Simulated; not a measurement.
# Si3N2H9 radical + HF + HF: a complex and its separated parts, part 2 of 4

Gaussian basis. The steps go on from the part before.

## 8. r2SCAN-D4/def2-TZVPP

The inputs:

parta/in.yaml

```yaml
crystal:
  periodic: [false, false, false]
  atoms:
    - {symbol: Si, position_ang: [0.327348, -0.795144, 1.289221]}
    - {symbol: N, position_ang: [1.690350, -0.248310, 0.382668]}
    - {symbol: Si, position_ang: [1.693043, 0.106795, -1.313034]}
    - {symbol: N, position_ang: [-1.069399, -0.427248, 0.342809]}
    - {symbol: Si, position_ang: [-2.376556, -1.463965, -0.121554]}
    - {symbol: H, position_ang: [0.287061, -2.278806, 1.487491]}
    - {symbol: H, position_ang: [2.549706, -0.076586, 0.882076]}
    - {symbol: H, position_ang: [3.094869, 0.416196, -1.700770]}
    - {symbol: H, position_ang: [0.845689, 1.283828, -1.651630]}
    - {symbol: H, position_ang: [1.198694, -1.045906, -2.109417]}
    - {symbol: H, position_ang: [-1.198180, 0.554161, 0.131458]}
    - {symbol: H, position_ang: [-3.612978, -1.209756, 0.668191]}
    - {symbol: H, position_ang: [-1.939525, -2.863607, 0.096633]}
    - {symbol: H, position_ang: [-2.710616, -1.251052, -1.555892]}
basis:
  gaussian: {orbitals: def2-TZVPP}
magnetization: {spin_polarized: true, initial_magnetization: 1}
hamiltonian: {xc: r2scan, dispersion: d4}
```

partb/in.yaml

```yaml
crystal:
  periodic: [false, false, false]
  atoms:
    - {symbol: H, position_ang: [-0.289429, 2.681708, 0.749800]}
    - {symbol: F, position_ang: [-1.178868, 2.554877, 0.551533]}
basis:
  gaussian: {orbitals: def2-TZVPP}
hamiltonian: {xc: r2scan, dispersion: d4}
```

partc/in.yaml

```yaml
crystal:
  periodic: [false, false, false]
  atoms:
    - {symbol: H, position_ang: [1.432331, 1.589832, 0.841199]}
    - {symbol: F, position_ang: [1.256658, 2.473185, 1.029219]}
basis:
  gaussian: {orbitals: def2-TZVPP}
hamiltonian: {xc: r2scan, dispersion: d4}
```

Started as:

```console
> dft run in.yaml --threads 4 --pin off --events-out ev --progress --plain --max-ram 66560MiB --backend cuda --devices 0, --max-vram 37GiB   # in parta
> dft run in.yaml --threads 4 --pin off --events-out ev --progress --plain --max-ram 66560MiB --backend cpu   # in partb
> dft run in.yaml --threads 4 --pin off --events-out ev --progress --plain --max-ram 66560MiB --backend cpu   # in partc
```

Log of parta (excerpt; [...] marks lines left out):

```text
Functional definition: r2SCAN
  name "r2SCAN"
  cite "Furness, Kaplan, Ning, Perdew & Sun, J. Phys. Chem. Lett. 11, 8208 (2020) doi:10.1021/acs.jpclett.0c02405"
  cite "Furness, Kaplan, Ning, Perdew & Sun, J. Phys. Chem. Lett. 11, 9248 (2020) doi:10.1021/acs.jpclett.0c03077"
  parent r2scan
[...]
1705 factors; their error is unknown
[...]
mean field -26759.03178927 eV, -983.3762803324 hartree, gradient 3.3e-5 eV, S^2 0.753311; 0 other end points of the search recorded, 0 dependent functions left out
reference -26759.03180936 eV, -983.3762810706 hartree; 33, 32 occupied and 281, 282 virtual orbitals, 1705 factors
Total energy: -26759.13209643 eV, -983.3799665526 hartree
```

partb printed (excerpt; [...] marks lines left out):

```text
[... 5 set-up lines as earlier in the session ...]
[...]
215 factors; their error is unknown
[...]
mean field -2733.29261888 eV, -100.4466510515 hartree, gradient 6.5e-6 eV, S^2 0.000000; 0 other end points of the search recorded, 0 dependent functions left out
reference -2733.29262206 eV, -100.4466511684 hartree; 5, 5 occupied and 40, 40 virtual orbitals, 215 factors
Total energy: -2733.29307959 eV, -100.4466679825 hartree
```

Log of partc (excerpt; [...] marks lines left out):

```text
[... 5 set-up lines as earlier in the session ...]
[...]
215 factors; their error is unknown
[...]
mean field -2733.29261959 eV, -100.4466510775 hartree, gradient 6.5e-6 eV, S^2 0.000000; 0 other end points of the search recorded, 0 dependent functions left out
reference -2733.29262277 eV, -100.4466511944 hartree; 5, 5 occupied and 40, 40 virtual orbitals, 215 factors
Total energy: -2733.29308030 eV, -100.4466680086 hartree
```

They took 13 s (parta, 1 × a share of an NVIDIA H100 with 4 threads of AMD EPYC 7R13, shared host), 0.25 s (partb, 4 threads of AMD EPYC 7R13, shared host), 0.25 s (partc, 4 threads of AMD EPYC 7R13, shared host).

## 9. B97M-V/def2-TZVPP

Each input of step 8 (parta, partb, partc) changes in the same lines:

```diff
-hamiltonian: {xc: r2scan, dispersion: d4}
+hamiltonian: {xc: {name: B97M-V}}
```

Started as:

```console
> dft run in.yaml --threads 4 --pin off --events-out ev --progress --plain --max-ram 66560MiB --backend cuda --devices 0, --max-vram 37GiB   # in parta
> dft run in.yaml --threads 4 --pin off --events-out ev --progress --plain --max-ram 66560MiB --backend cpu   # in partb
> dft run in.yaml --threads 4 --pin off --events-out ev --progress --plain --max-ram 66560MiB --backend cpu   # in partc
```

Output in parta (excerpt; [...] marks lines left out):

```text
Functional definition: B97M-V
  name "B97M-V"
  cite "Mardirossian & Head-Gordon, J. Chem. Phys. 142, 074111 (2015) doi:10.1063/1.4907719"
  cite "Becke, J. Chem. Phys. 107, 8554 (1997) doi:10.1063/1.475007"
  cite "Vydrov & Van Voorhis, J. Chem. Phys. 133, 244103 (2010) doi:10.1063/1.3521275"
  # Of w^i u^j: cxij and so on, Table III.
[...]
  gx(w, u) = cx00 + cx01*u + cx02*u^2 + (cx10 + cx11*u)*w
[...]
  gos(w, u) = cos00 + cos01*u + cos03*u^3 + cos10*w + cos32*w^3*u^2
[...]
      + integral(e_c_pw_mod_opposite_spin*gos(b97_w_opposite, b97_u_opposite)) + vv10(b, c)
1705 factors; their error is unknown
[...]
mean field -26756.30366554 eV, -983.2760236347 hartree, gradient 4.7e-5 eV, S^2 0.752141; 0 other end points of the search recorded, 0 dependent functions left out
reference -26756.30374804 eV, -983.2760266665 hartree; 33, 32 occupied and 281, 282 virtual orbitals, 1705 factors
Total energy: -26756.30374804 eV, -983.2760266665 hartree
```

Output in partb (excerpt; [...] marks lines left out):

```text
[... 5 set-up lines as earlier in the session ...]
  # Of w^i u^j: cxij and so on, Table III.
[...]
  gx(w, u) = cx00 + cx01*u + cx02*u^2 + (cx10 + cx11*u)*w
[...]
  gos(w, u) = cos00 + cos01*u + cos03*u^3 + cos10*w + cos32*w^3*u^2
[...]
      + integral(e_c_pw_mod_opposite_spin*gos(b97_w_opposite, b97_u_opposite)) + vv10(b, c)
215 factors; their error is unknown
[...]
mean field -2733.38837293 eV, -100.4501699480 hartree, gradient 2.3e-5 eV, S^2 0.000000; 0 other end points of the search recorded, 0 dependent functions left out
reference -2733.38839064 eV, -100.4501705989 hartree; 5, 5 occupied and 40, 40 virtual orbitals, 215 factors
Total energy: -2733.38839064 eV, -100.4501705989 hartree
```

Output in partc (excerpt; [...] marks lines left out):

```text
[... 5 set-up lines as earlier in the session ...]
  # Of w^i u^j: cxij and so on, Table III.
[...]
  gx(w, u) = cx00 + cx01*u + cx02*u^2 + (cx10 + cx11*u)*w
[...]
  gos(w, u) = cos00 + cos01*u + cos03*u^3 + cos10*w + cos32*w^3*u^2
[...]
      + integral(e_c_pw_mod_opposite_spin*gos(b97_w_opposite, b97_u_opposite)) + vv10(b, c)
215 factors; their error is unknown
[...]
mean field -2733.38836944 eV, -100.4501698197 hartree, gradient 2.3e-5 eV, S^2 0.000000; 0 other end points of the search recorded, 0 dependent functions left out
reference -2733.38838715 eV, -100.4501704707 hartree; 5, 5 occupied and 40, 40 virtual orbitals, 215 factors
Total energy: -2733.38838715 eV, -100.4501704707 hartree
```

Wall times: 13 s (parta, 1 × a share of an NVIDIA H100 with 4 threads of AMD EPYC 7R13, shared host), 0.25 s (partb, 4 threads of AMD EPYC 7R13, shared host), 0.25 s (partc, 4 threads of AMD EPYC 7R13, shared host); peak memory 1.1 GiB.

## 10. PBE0-D4/def2-TZVPP

Each input of step 9 (parta, partb, partc) changes in the same lines:

```diff
-hamiltonian: {xc: {name: B97M-V}}
+hamiltonian: {xc: pbe0, dispersion: d4}
+output: {orbitals: {seedname: orbitals}}
```

Started as:

```console
> dft run in.yaml --threads 4 --pin off --events-out ev --progress --plain --max-ram 66560MiB --backend cuda --devices 0, --max-vram 37GiB   # in parta
> dft run in.yaml --threads 4 --pin off --events-out ev --progress --plain --max-ram 66560MiB --backend cpu   # in partb
> dft run in.yaml --threads 4 --pin off --events-out ev --progress --plain --max-ram 66560MiB --backend cpu   # in partc
```

Output in parta (excerpt; [...] marks lines left out):

```text
[... 5 set-up lines as earlier in the session ...]
[...]
1714 factors; their error is unknown
[...]
mean field -26749.19186639 eV, -983.0146698364 hartree, gradient 3.4e-5 eV, S^2 0.752302; 0 other end points of the search recorded, 0 dependent functions left out
reference -26749.19190673 eV, -983.0146713188 hartree; 33, 32 occupied and 281, 282 virtual orbitals, 1714 factors
Total energy: -26749.53300095 eV, -983.0272063004 hartree
```

partb printed (excerpt; [...] marks lines left out):

```text
[... 5 set-up lines as earlier in the session ...]
[...]
215 factors; their error is unknown
[...]
mean field -2731.86111789 eV, -100.3940443606 hartree, gradient 4.0e-5 eV, S^2 0.000000; 0 other end points of the search recorded, 0 dependent functions left out
reference -2731.86112661 eV, -100.3940446808 hartree; 5, 5 occupied and 40, 40 virtual orbitals, 215 factors
Total energy: -2731.86263990 eV, -100.3941002933 hartree
```

partc printed (excerpt; [...] marks lines left out):

```text
[... 5 set-up lines as earlier in the session ...]
[...]
215 factors; their error is unknown
[...]
mean field -2731.86111589 eV, -100.3940442871 hartree, gradient 4.0e-5 eV, S^2 0.000000; 0 other end points of the search recorded, 0 dependent functions left out
reference -2731.86112461 eV, -100.3940446073 hartree; 5, 5 occupied and 40, 40 virtual orbitals, 215 factors
Total energy: -2731.86263790 eV, -100.3941002200 hartree
```

They took 38 s (parta, 1 × a share of an NVIDIA H100 with 4 threads of AMD EPYC 7R13, shared host), 0.15 s (partb, 4 threads of AMD EPYC 7R13, shared host), 0.15 s (partc, 4 threads of AMD EPYC 7R13, shared host).

## 11. B3LYP-D4/def2-TZVPP

Each input of step 10 (parta, partb, partc) changes in the same lines:

```diff
-hamiltonian: {xc: pbe0, dispersion: d4}
-output: {orbitals: {seedname: orbitals}}
+hamiltonian: {xc: {name: B3LYP}, dispersion: d4}
```

Started as:

```console
> dft run in.yaml --threads 4 --pin off --events-out ev --progress --plain --max-ram 66560MiB --backend cuda --devices 0, --max-vram 37GiB   # in parta
> dft run in.yaml --threads 4 --pin off --events-out ev --progress --plain --max-ram 66560MiB --backend cpu   # in partb
> dft run in.yaml --threads 4 --pin off --events-out ev --progress --plain --max-ram 66560MiB --backend cpu   # in partc
```

Log of parta (excerpt; [...] marks lines left out):

```text
Functional definition: B3LYP
  name "B3LYP"
  cite "Stephens, Devlin, Chabalowski & Frisch, J. Phys. Chem. 98, 11623 (1994) doi:10.1021/j100096a001"
[... 2 set-up lines as earlier in the session ...]
  cite "Vosko, Wilk & Nusair, Can. J. Phys. 58, 1200 (1980) doi:10.1139/p80-159"
[...]
1714 factors; their error is unknown
[...]
mean field -26764.81121139 eV, -983.5886701779 hartree, gradient 3.3e-5 eV, S^2 0.752006; 0 other end points of the search recorded, 0 dependent functions left out
reference -26764.81153621 eV, -983.5886821147 hartree; 33, 32 occupied and 281, 282 virtual orbitals, 1714 factors
Total energy: -26765.45391519 eV, -983.6122891069 hartree
```

partb printed (excerpt; [...] marks lines left out):

```text
[... 6 set-up lines as earlier in the session ...]
[...]
215 factors; their error is unknown
[...]
mean field -2734.54626015 eV, -100.4927215186 hartree, gradient 1.9e-5 eV, S^2 0.000000; 0 other end points of the search recorded, 0 dependent functions left out
reference -2734.54635100 eV, -100.4927248570 hartree; 5, 5 occupied and 40, 40 virtual orbitals, 215 factors
Total energy: -2734.54934071 eV, -100.4928347270 hartree
```

Log of partc (excerpt; [...] marks lines left out):

```text
[... 6 set-up lines as earlier in the session ...]
[...]
215 factors; their error is unknown
[...]
mean field -2734.54626193 eV, -100.4927215837 hartree, gradient 1.9e-5 eV, S^2 0.000000; 0 other end points of the search recorded, 0 dependent functions left out
reference -2734.54635277 eV, -100.4927249221 hartree; 5, 5 occupied and 40, 40 virtual orbitals, 215 factors
Total energy: -2734.54934249 eV, -100.4928347925 hartree
```

Times: 13 s (parta, 1 × a share of an NVIDIA H100 with 4 threads of AMD EPYC 7R13, shared host), 0.15 s (partb, 4 threads of AMD EPYC 7R13, shared host), 0.15 s (partc, 4 threads of AMD EPYC 7R13, shared host).

## 12. r2SCAN0-D4/def2-TZVPP

Each input of step 11 (parta, partb, partc) changes in the same lines:

```diff
-hamiltonian: {xc: {name: B3LYP}, dispersion: d4}
+hamiltonian: {xc: {name: r2SCAN0}, dispersion: d4}
```

Started as:

```console
> dft run in.yaml --threads 4 --pin off --events-out ev --progress --plain --max-ram 66560MiB --backend cuda --devices 0, --max-vram 37GiB   # in parta
> dft run in.yaml --threads 4 --pin off --events-out ev --progress --plain --max-ram 66560MiB --backend cpu   # in partb
> dft run in.yaml --threads 4 --pin off --events-out ev --progress --plain --max-ram 66560MiB --backend cpu   # in partc
```

Output in parta (excerpt; [...] marks lines left out):

```text
Functional definition: r2SCAN0
  name "r2SCAN0"
  cite "Bursch, Neugebauer, Ehlert & Grimme, J. Chem. Phys. 156, 134105 (2022) doi:10.1063/5.0086040"
[... 3 set-up lines as earlier in the session ...]
[...]
1714 factors; their error is unknown
[...]
mean field -26758.41076604 eV, -983.3534581499 hartree, gradient 5.0e-5 eV, S^2 0.753516; 0 other end points of the search recorded, 0 dependent functions left out
reference -26758.41078187 eV, -983.3534587313 hartree; 33, 32 occupied and 281, 282 virtual orbitals, 1714 factors
Total energy: -26758.53029110 eV, -983.3578506145 hartree
```

Log of partb (excerpt; [...] marks lines left out):

```text
[... 6 set-up lines as earlier in the session ...]
[...]
215 factors; their error is unknown
[...]
mean field -2732.94545922 eV, -100.4338931695 hartree, gradient 6.6e-5 eV, S^2 0.000000; 0 other end points of the search recorded, 0 dependent functions left out
reference -2732.94546168 eV, -100.4338932599 hartree; 5, 5 occupied and 40, 40 virtual orbitals, 215 factors
Total energy: -2732.94596366 eV, -100.4339117071 hartree
```

Output in partc (excerpt; [...] marks lines left out):

```text
[... 6 set-up lines as earlier in the session ...]
[...]
215 factors; their error is unknown
[...]
mean field -2732.94545257 eV, -100.4338929249 hartree, gradient 6.6e-5 eV, S^2 0.000000; 0 other end points of the search recorded, 0 dependent functions left out
reference -2732.94545503 eV, -100.4338930154 hartree; 5, 5 occupied and 40, 40 virtual orbitals, 215 factors
Total energy: -2732.94595700 eV, -100.4339114626 hartree
```

Times: 7.5 s (parta, 1 × a share of an NVIDIA H100 with 4 threads of AMD EPYC 7R13, shared host), 0.3 s (partb, 4 threads of AMD EPYC 7R13, shared host), 0.25 s (partc, 4 threads of AMD EPYC 7R13, shared host).

## 13. BHLYP-D4/def2-TZVPP

The same edit goes into each in.yaml of step 12 (parta, partb, partc):

```diff
-hamiltonian: {xc: {name: r2SCAN0}, dispersion: d4}
+hamiltonian: {xc: {name: BHLYP}, dispersion: d4}
```

Started as:

```console
> dft run in.yaml --threads 4 --pin off --events-out ev --progress --plain --max-ram 66560MiB --backend cuda --devices 0, --max-vram 37GiB   # in parta
> dft run in.yaml --threads 4 --pin off --events-out ev --progress --plain --max-ram 66560MiB --backend cpu   # in partb
> dft run in.yaml --threads 4 --pin off --events-out ev --progress --plain --max-ram 66560MiB --backend cpu   # in partc
```

Log of parta (excerpt; [...] marks lines left out):

```text
Functional definition: BHLYP
  name "BHLYP"
  cite "Becke, J. Chem. Phys. 98, 1372 (1993) doi:10.1063/1.464304"
[... 2 set-up lines as earlier in the session ...]
[...]
1799 factors; their error is unknown
[...]
mean field -26761.26024670 eV, -983.4581746325 hartree, gradient 4.6e-5 eV, S^2 0.753083; 0 other end points of the search recorded, 0 dependent functions left out
reference -26761.26046659 eV, -983.4581827132 hartree; 33, 32 occupied and 281, 282 virtual orbitals, 1799 factors
Total energy: -26761.77865449 eV, -983.4772257673 hartree
```

partb printed (excerpt; [...] marks lines left out):

```text
[... 5 set-up lines as earlier in the session ...]
[...]
234 factors; their error is unknown
[...]
mean field -2733.43313242 eV, -100.4518148289 hartree, gradient 1.2e-5 eV, S^2 0.000000; 0 other end points of the search recorded, 0 dependent functions left out
reference -2733.43319296 eV, -100.4518170536 hartree; 5, 5 occupied and 40, 40 virtual orbitals, 234 factors
Total energy: -2733.43492093 eV, -100.4518805553 hartree
```

Log of partc (excerpt; [...] marks lines left out):

```text
[... 5 set-up lines as earlier in the session ...]
[...]
234 factors; their error is unknown
[...]
mean field -2733.43312290 eV, -100.4518144790 hartree, gradient 1.2e-5 eV, S^2 0.000000; 0 other end points of the search recorded, 0 dependent functions left out
reference -2733.43318344 eV, -100.4518167037 hartree; 5, 5 occupied and 40, 40 virtual orbitals, 234 factors
Total energy: -2733.43491141 eV, -100.4518802056 hartree
```

Wall times: 4.2 s (parta, 1 × a share of an NVIDIA H100 with 4 threads of AMD EPYC 7R13, shared host), 0.15 s (partb, 4 threads of AMD EPYC 7R13, shared host), 0.15 s (partc, 4 threads of AMD EPYC 7R13, shared host).

(Part 2 of 4 ends here.)
